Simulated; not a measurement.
# TiO: convergence and cost

This session on TiO sets out to see how the ratio of density to wavefunction cutoff moves the results.

Computed with an electronic-structure code (DFT r2SCAN, scalar-relativistic, plane waves, PAW, unless a step's input says otherwise).

1 further run of the same task is left out (it didn't finish).

### 1 The structure to begin with

It takes space group P-62m (No. 189, hexagonal). Conventional cell: a = 4.989 Å, b = 4.989 Å, c = 2.873 Å, α = 90.00°, β = 90.00°, γ = 120.00°. Ti (site symmetry -6) has 6 O at 2.10 Å as nearest neighbours. Ti (site symmetry -62m) has 3 O at 1.97 Å as nearest neighbours. Around O (site symmetry m2m) lie 5 Ti at 1.97 to 2.10 Å.

As a file:

```cif
data_structure
_symmetry_space_group_name_H-M 'P-62m'
_symmetry_Int_Tables_number 189
_cell_length_a 4.9891
_cell_length_b 4.9891
_cell_length_c 2.8733
_cell_angle_alpha 90.000
_cell_angle_beta 90.000
_cell_angle_gamma 120.000
_cell_volume 61.94
loop_
_atom_site_label
_atom_site_type_symbol
_atom_site_symmetry_multiplicity
_atom_site_Wyckoff_symbol
_atom_site_fract_x
_atom_site_fract_y
_atom_site_fract_z
_atom_site_occupancy
Ti1 Ti 2 d 0.66667 0.33333 0.50000 1
Ti2 Ti 1 a 0.00000 0.00000 0.00000 1
O1 O 3 f 0.60556 0.60556 0.00000 1
```

The structure comes from the Materials Project (structure only); it is used as listed.

### 2 The base input

The input, input.yaml:

```yaml
crystal:
  lattice:
    - [4.989087772, 0.0, 0.0]
    - [-2.494543886, 4.3206767523, 0.0]
    - [0.0, 0.0, 2.87331344]
  atoms:
    - { symbol: Ti, position: [0.66666667, 0.33333333, 0.5] }
    - { symbol: Ti, position: [0.33333333, 0.66666667, 0.5] }
    - { symbol: Ti, position: [0.0, 0.0, 0.0] }
    - { symbol: O, position: [0.60555924, 0.60555924, 0.0] }
    - { symbol: O, position: [0.39444076, 0.0, 0.0] }
    - { symbol: O, position: [0.0, 0.39444076, 0.0] }
basis:
  ecutwfc: 500
kpoints:
  mp_grid: { grid: [12, 12, 12] }
hamiltonian:
  xc: r2scan
scf:
  occupations: { method: gaussian, width: 0.1 }
output:
  forces: true
  stress: true
  eigenvalues: true
  populations: true
  write_density: true
  write_potential: true
  elf: true
  volumetric_format: npy
```

It was run beforehand and gave: -1537.9889 eV/atom at zero smearing, pressure -1.51 GPa, largest force 0.034 eV/Å, no gap on the mesh, in 9 SCF cycles and 2.1 min.

### 3 Ratio of density to wavefunction cutoff set to 2

Edit input.yaml of step 2 so:

```diff
@@ -6,4 +6,4 @@
   atoms:
-    - { symbol: Ti, position: [0.66666667, 0.33333333, 0.5] }
-    - { symbol: Ti, position: [0.33333333, 0.66666667, 0.5] }
+    - { symbol: Ti, position: [0.6666666667, 0.3333333333, 0.5] }
+    - { symbol: Ti, position: [0.3333333333, 0.6666666667, 0.5] }
     - { symbol: Ti, position: [0.0, 0.0, 0.0] }
@@ -14,2 +14,3 @@
   ecutwfc: 500
+  ecutrho_ratio: 2
 kpoints:
@@ -24,6 +25 @@
   eigenvalues: true
-  populations: true
-  write_density: true
-  write_potential: true
-  elf: true
-  volumetric_format: npy
```

Started as:

```console
$ dft run input.yaml --threads 1 --pin off --max-ram 2560MiB --backend cpu --events-out ev --progress --plain --runs-dir out
```

Standard output, cut to the lines that bear on the results:

```text
Warning: basis.ecutrho_ratio = 2 (ecutrho = 1000 eV) is below the records' recommended 2000 eV
settings of this run that can trade accuracy for cost: basis.ecutrho_ratio < 4. Do not mix this run's numbers with those of runs without the same settings; the input reference describes each key
Warning: RAYON_NUM_THREADS=1 ignored (pool sized by the plan → 1); use --threads N
[...]
Pseudopotentials: kind: paw
Pseudopotential: Ti, paw, valence charge 12, recommended cutoff 500 eV (meta_gga), Ti.paw
Pseudopotential: O, paw, valence charge 6, recommended cutoff 500 eV (meta_gga), O.paw
Functional definition: r2SCAN
[...]
Crystal: 6 atoms, lattice volume = 61.938 Å³
Basis set: ecut = 500 eV, 1565 PW (Γ), exchange–correlation on 128×128×72 points (64 copies of the dense FFT grid, shifted against one another)
Bands: 33, of which v1, the nominal top of the filled ones, is band 27 counted from 1 (26 counted from 0)
Symmetry: 12 space group operations
Space group: P-62m (ITA 189), of the structure as read, at distance tolerance 4.0e-5 Å
k-points: 133 of 1728 (time reversal used)
[...]
SCF iter   1: F=—  HF=-9227.693919 eV  |F-HF|=—  |Δ(HF+E_count)|=         —  Δρ=2.52e-2  dr2=3.95e-1  dr2_τ=3.30e-1  ethr=1.77e-3  ⟨swp⟩=4.7  Hψ=17046  notcnv=0
[...]
SCF iter   9: F=-9227.932292 eV  HF=-9227.932292 eV  |F-HF|=1.12e-9  |Δ(HF+E_count)|=   5.08e-8  Δρ=5.44e-6  dr2=2.17e-8  dr2_τ=6.10e-10  ethr=1.85e-10  ⟨swp⟩=9.8  Hψ=17597  notcnv=0
[...]
SCF converged after 9 iterations
Free energy (F): -9227.932292 eV
[...]
E sigma→0 (E₀):  -9227.930714 eV
Entropy (-TS):   -0.003156 eV (-0.526 meV/atom)
Fermi energy:    16.073655 eV
[...]
--- Forces (eV/Å), atoms counted from 1 ---
  atom   1  Ti    -0.00000000     0.00000000     0.00000000
  atom   2  Ti     0.00000000     0.00000000     0.00000000
  atom   3  Ti    -0.00000000    -0.00000000     0.00000000
  atom   4  O      0.01688218     0.02924079     0.00000000
  atom   5  O     -0.03376435     0.00000000     0.00000000
  atom   6  O      0.01688218    -0.02924079     0.00000000
[...]
--- Stress (GPa, compression-positive) ---
       -1.433006      -0.000000       0.000000
       -0.000000      -1.433006       0.000000
        0.000000       0.000000      -1.592747
  P = ⅓ Tr σ = -1.4863 GPa (-14.863 kbar)
--- Band table (eV; the first three rows and the last of 133) ---
[...]
settings of this run that can trade accuracy for cost: basis.ecutrho_ratio < 4. Do not mix this run's numbers with those of runs without the same settings; the input reference describes each key
```

Run time: 96 s. Hardware: 1 thread of Intel Xeon at 2.50GHz (Skylake/Cascade Lake), shared host; peak memory 0.57 GiB.

This run gives -1537.9885 eV/atom at zero smearing, pressure -1.49 GPa, largest force 0.034 eV/Å and no gap on the mesh. The log warns that the cutoff lies under the recommended one.

### 4 Ratio of density to wavefunction cutoff: 3

Edit input.yaml of step 3 so:

```diff
@@ -14,3 +14,3 @@
   ecutwfc: 500
-  ecutrho_ratio: 2
+  ecutrho_ratio: 3
 kpoints:
```

Started as:

```console
$ dft run input.yaml --threads 1 --pin off --max-ram 2560MiB --backend cpu --events-out ev --progress --plain --runs-dir out
```

Standard output, cut to the lines that bear on the results:

```text
Warning: basis.ecutrho_ratio = 3 (ecutrho = 1500 eV) is below the records' recommended 2000 eV
settings of this run that can trade accuracy for cost: basis.ecutrho_ratio < 4. Do not mix this run's numbers with those of runs without the same settings; the input reference describes each key
Warning: RAYON_NUM_THREADS=1 ignored (pool sized by the plan → 1); use --threads N
[...]
[... 4 set-up lines as earlier in the session ...]
[...]
Crystal: 6 atoms, lattice volume = 61.938 Å³
Basis set: ecut = 500 eV, 1565 PW (Γ), exchange–correlation on 144×144×80 points (64 copies of the dense FFT grid, shifted against one another)
Bands: 33, of which v1, the nominal top of the filled ones, is band 27 counted from 1 (26 counted from 0)
[... 1 set-up line as earlier in the session ...]
[...]
SCF converged after 9 iterations
Free energy (F): -9227.935040 eV
[...]
E sigma→0 (E₀):  -9227.933462 eV
Entropy (-TS):   -0.003156 eV (-0.526 meV/atom)
Fermi energy:    16.073868 eV
[...]
--- Forces (eV/Å), atoms counted from 1 ---
  atom   1  Ti    -0.00000000     0.00000000     0.00000000
  atom   2  Ti     0.00000000    -0.00000000     0.00000000
  atom   3  Ti    -0.00000000    -0.00000000     0.00000000
  atom   4  O      0.01713445     0.02967774     0.00000000
  atom   5  O     -0.03426890     0.00000000     0.00000000
  atom   6  O      0.01713445    -0.02967774     0.00000000
[...]
--- Stress (GPa, compression-positive) ---
       -1.451716      -0.000000       0.000000
       -0.000000      -1.451716       0.000000
        0.000000       0.000000      -1.631571
  P = ⅓ Tr σ = -1.5117 GPa (-15.117 kbar)
--- Band table (eV; the first three rows and the last of 133) ---
[...]
settings of this run that can trade accuracy for cost: basis.ecutrho_ratio < 4. Do not mix this run's numbers with those of runs without the same settings; the input reference describes each key
```

Run time: 1.7 min. Hardware: 1 thread of Intel Xeon at 2.50GHz (Skylake/Cascade Lake), shared host; peak memory 0.6 GiB.

Read-out: -1537.9889 eV/atom at zero smearing, pressure -1.51 GPa, largest force 0.034 eV/Å and no gap on the mesh. The log warns that the cutoff lies under the recommended one.

### 5 Ratio of density to wavefunction cutoff: 9

Edit input.yaml of step 4 so:

```diff
@@ -14,3 +14,3 @@
   ecutwfc: 500
-  ecutrho_ratio: 3
+  ecutrho_ratio: 9
 kpoints:
```

Started as:

```console
$ dft run input.yaml --threads 1 --pin off --max-ram 2560MiB --backend cpu --events-out ev --progress --plain --runs-dir out
```

Standard output, cut to the lines that bear on the results:

```text
Warning: RAYON_NUM_THREADS=1 ignored (pool sized by the plan → 1); use --threads N
[...]
[... 4 set-up lines as earlier in the session ...]
[...]
Crystal: 6 atoms, lattice volume = 61.938 Å³
Basis set: ecut = 500 eV, 1565 PW (Γ), exchange–correlation on 240×240×128 points (64 copies of the dense FFT grid, shifted against one another)
Bands: 33, of which v1, the nominal top of the filled ones, is band 27 counted from 1 (26 counted from 0)
[... 2 set-up lines as earlier in the session ...]
k-points: 133 of 1728 (time reversal used)
[...]
SCF iter   1: F=—  HF=-9227.695382 eV  |F-HF|=—  |Δ(HF+E_count)|=         —  Δρ=2.53e-2  dr2=3.95e-1  dr2_τ=3.29e-1  ethr=1.77e-3  ⟨swp⟩=4.8  Hψ=17046  notcnv=0
[...]
SCF iter   9: F=-9227.935008 eV  HF=-9227.935008 eV  |F-HF|=3.85e-9  |Δ(HF+E_count)|=   7.25e-8  Δρ=5.77e-6  dr2=2.48e-8  dr2_τ=6.38e-10  ethr=1.85e-10  ⟨swp⟩=9.7  Hψ=17475  notcnv=0
[...]
SCF converged after 9 iterations
Free energy (F): -9227.935008 eV
[...]
E sigma→0 (E₀):  -9227.933430 eV
Entropy (-TS):   -0.003156 eV (-0.526 meV/atom)
Fermi energy:    16.073858 eV
[...]
--- Forces (eV/Å), atoms counted from 1 ---
  atom   1  Ti    -0.00000000     0.00000000     0.00000000
  atom   2  Ti     0.00000000    -0.00000000     0.00000000
  atom   3  Ti    -0.00000000     0.00000000     0.00000000
  atom   4  O      0.01712383     0.02965935     0.00000000
  atom   5  O     -0.03424767     0.00000000     0.00000000
  atom   6  O      0.01712383    -0.02965935     0.00000000
[...]
--- Stress (GPa, compression-positive) ---
       -1.451858      -0.000000       0.000000
       -0.000000      -1.451858       0.000000
        0.000000       0.000000      -1.631591
  P = ⅓ Tr σ = -1.5118 GPa (-15.118 kbar)
--- Band table (eV; the first three rows and the last of 133) ---
[...]
```

It took 1.8 min on 1 thread of Intel Xeon at 2.50GHz (Skylake/Cascade Lake), shared host; peak memory 1 GiB.

Result: -1537.9889 eV/atom at zero smearing, pressure -1.51 GPa, largest force 0.034 eV/Å and no gap on the mesh.

### 6 The sweep of the ratio of density to wavefunction cutoff side by side

ΔE: energy per atom at zero smearing, less that of the run at 9. Pressure is positive in compression.

| ratio | ΔE (meV/atom) | pressure (GPa) | largest change of a force component (eV/Å) | SCF cycles | CPU time |
| --- | --- | --- | --- | --- | --- |
| 2 | 0.45 | -1.49 | 0.000 | 9 | 96 s |
| 3 | -0.01 | -1.51 | 0.000 | 9 | 1.7 min |
| 9 | 0.00 | -1.51 | 0.000 | 9 | 1.8 min |

The times were taken beside other jobs on the same host; read them as orders of magnitude.

### 7 Outcome

| quantity | value |
| --- | --- |
| ratio of density to wavefunction cutoff: within 10 and 1 meV/atom of 9 from | 2; 2 |

In words: In the sweep of the ratio of density to wavefunction cutoff, 2 already comes within 1 meV/atom of the reference, and so do all later runs. That is measured against the best run here, which may itself be short of the limit. In some runs cutoff or mesh lie under the advised values, so their numbers carry a basis error. The final runs have no spin polarisation, so no magnetic state was tried and one may lie lower.
